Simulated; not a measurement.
# Mo2N: substituted relatives

The structure type of Mo2N is kept and its elements are changed: Mo → Ru. Wanted are volume, gap and formation energy of each.

Computed with an electronic-structure code (DFT r2SCAN, scalar-relativistic, plane waves, PAW, unless a step's input says otherwise).

1 further run of the same task is left out (set aside as unsound or not needed).

## (1) The structure to begin with

Symmetry: R-3m, No. 166, trigonal system. Conventional cell: a = 2.881 Å, b = 2.881 Å, c = 14.973 Å, α = 90.00°, β = 90.00°, γ = 120.00°. Mo (site symmetry 3m) has 3 N at 2.15 Å as nearest neighbours. Around N (site symmetry -3m) lie 6 Mo at 2.15 Å.

Coordinates:

```cif
data_structure
_symmetry_space_group_name_H-M 'R-3m:H'
_symmetry_Int_Tables_number 166
_cell_length_a 2.8806
_cell_length_b 2.8806
_cell_length_c 14.9725
_cell_angle_alpha 90.000
_cell_angle_beta 90.000
_cell_angle_gamma 120.000
_cell_volume 107.59
loop_
_atom_site_label
_atom_site_type_symbol
_atom_site_symmetry_multiplicity
_atom_site_Wyckoff_symbol
_atom_site_fract_x
_atom_site_fract_y
_atom_site_fract_z
_atom_site_occupancy
Mo1 Mo 6 c 0.33333 0.66667 0.90950 1
N1 N 3 a 0.00000 0.00000 0.00000 1
```

It goes back to an entry of the Materials Project, which need not be the stable form.

It is the result of an earlier relaxation at this level (volume 11.95 Å³/atom; gap on the mesh: none (metal)).

## (2) Swap Mo → Ru

Ru2N starts from the relaxed positions of Mo2N, with all lengths scaled by 0.972, a guess from tabulated radii. Atoms that may carry a moment start with parallel spins.

## (3) A first look at the start (Ru2N)

Contents of input.yaml:

```yaml
crystal:
  lattice:
    - [1.3995328737, 0.8080206814, 4.8496202107]
    - [-1.3995328737, 0.8080206814, 4.8496202107]
    - [0.0, -1.6160413627, 4.8496202107]
  atoms:
    - { symbol: Ru, position: [0.2428328877, 0.2428328877, 0.2428328877], spin: 1.0 }
    - { symbol: Ru, position: [0.7571671123, 0.7571671123, 0.7571671123], spin: 1.0 }
    - { symbol: "N", position: [0.0, 0.0, 0.0] }
basis:
  ecutwfc: 500
kpoints:
  mp_grid: { grid: [6, 6, 6] }
hamiltonian:
  xc: r2scan
scf:
  occupations: { method: gaussian, width: 0.1 }
  lower_state_search: "off"
output:
  forces: true
  stress: true
  eigenvalues: true
  populations: true
magnetization:
  spin_polarized: true
```

Command:

```sh
dft run input.yaml --threads 1 --pin off --max-ram 2560MiB --backend cpu --events-out ev --progress --plain --runs-dir out
```

The log of the run, cut to the lines that bear on the results:

```text
[...]
this state was not tested for a lower state beside it, because the mixer in use, unlike msr1, does not test its closes by its own steps (another_mixer; see scf.mixing.algorithm and scf.lower_state_search)
SCF converged after 19 iterations
Magnetization: 0.8987 μB (18.9493 up, 18.0507 down)
Absolute magnetization: 0.9521 μB (∫|ρ↑−ρ↓|, with the PAW one-centre terms)
Spin contamination: 0.0069 ħ² per cell (⟨S²⟩ above its minimum at these occupations)
Per-site moments (μB) at R_I (Å): [(0.37694159420256784, 0.8598652903067421), (0.37694159420256784, 0.8598652903067421), (0.0006188375592582278, 0.8598652903067421)]
Free energy (F): -12164.660144 eV
[...]
E sigma→0 (E₀):  -12164.652895 eV
Entropy (-TS):   -0.014498 eV (-4.833 meV/atom)
Fermi energy:    22.154305 eV
[...]
--- Forces (eV/Å), atoms counted from 1 ---
  atom   1  Ru     0.00000000    -0.00000000    -0.64146704
  atom   2  Ru     0.00000000     0.00000000     0.64146704
  atom   3  N      0.00000000     0.00000000    -0.00000000
[...]
--- Stress (GPa, compression-positive) ---
        5.360892       0.000000       0.000000
        0.000000       5.360892      -0.000000
        0.000000      -0.000000       5.065726
  P = ⅓ Tr σ = 5.2625 GPa (52.625 kbar)
--- Band table (eV; the first three rows and the last of 64) ---
[... band rows left out ...]
[...]
--- Löwdin populations: 3 sites ---
  site symbol       q [e]    m [muB]
     0     Ru     15.6027     0.4565
     1     Ru     15.6027     0.4565
     2      N      5.6264    -0.0051
  spilling = 0.004549 (of n_electrons = 37.000000)
```

Wall time 32 s (1 thread of Intel Xeon Platinum 8259CL at 2.50GHz (Skylake/Cascade Lake), shared host); peak memory 0.48 GiB.

Per atom:

```csv
atom,moment in the atom's sphere (μB),Löwdin electrons
Ru1,0.38,15.60
Ru2,0.38,15.60
N3,0.00,5.63
```

The Löwdin counts miss 0.17 of the 37 electrons, which the atomic orbitals do not span, so they are no charges.

Read-out: pressure 5.3 GPa, largest force 0.64 eV/Å, gap on this mesh none (metal). With stress or forces this large, a rough relaxation on a coarse mesh goes ahead of the careful one.

(Part 1 of 3 ends here.)
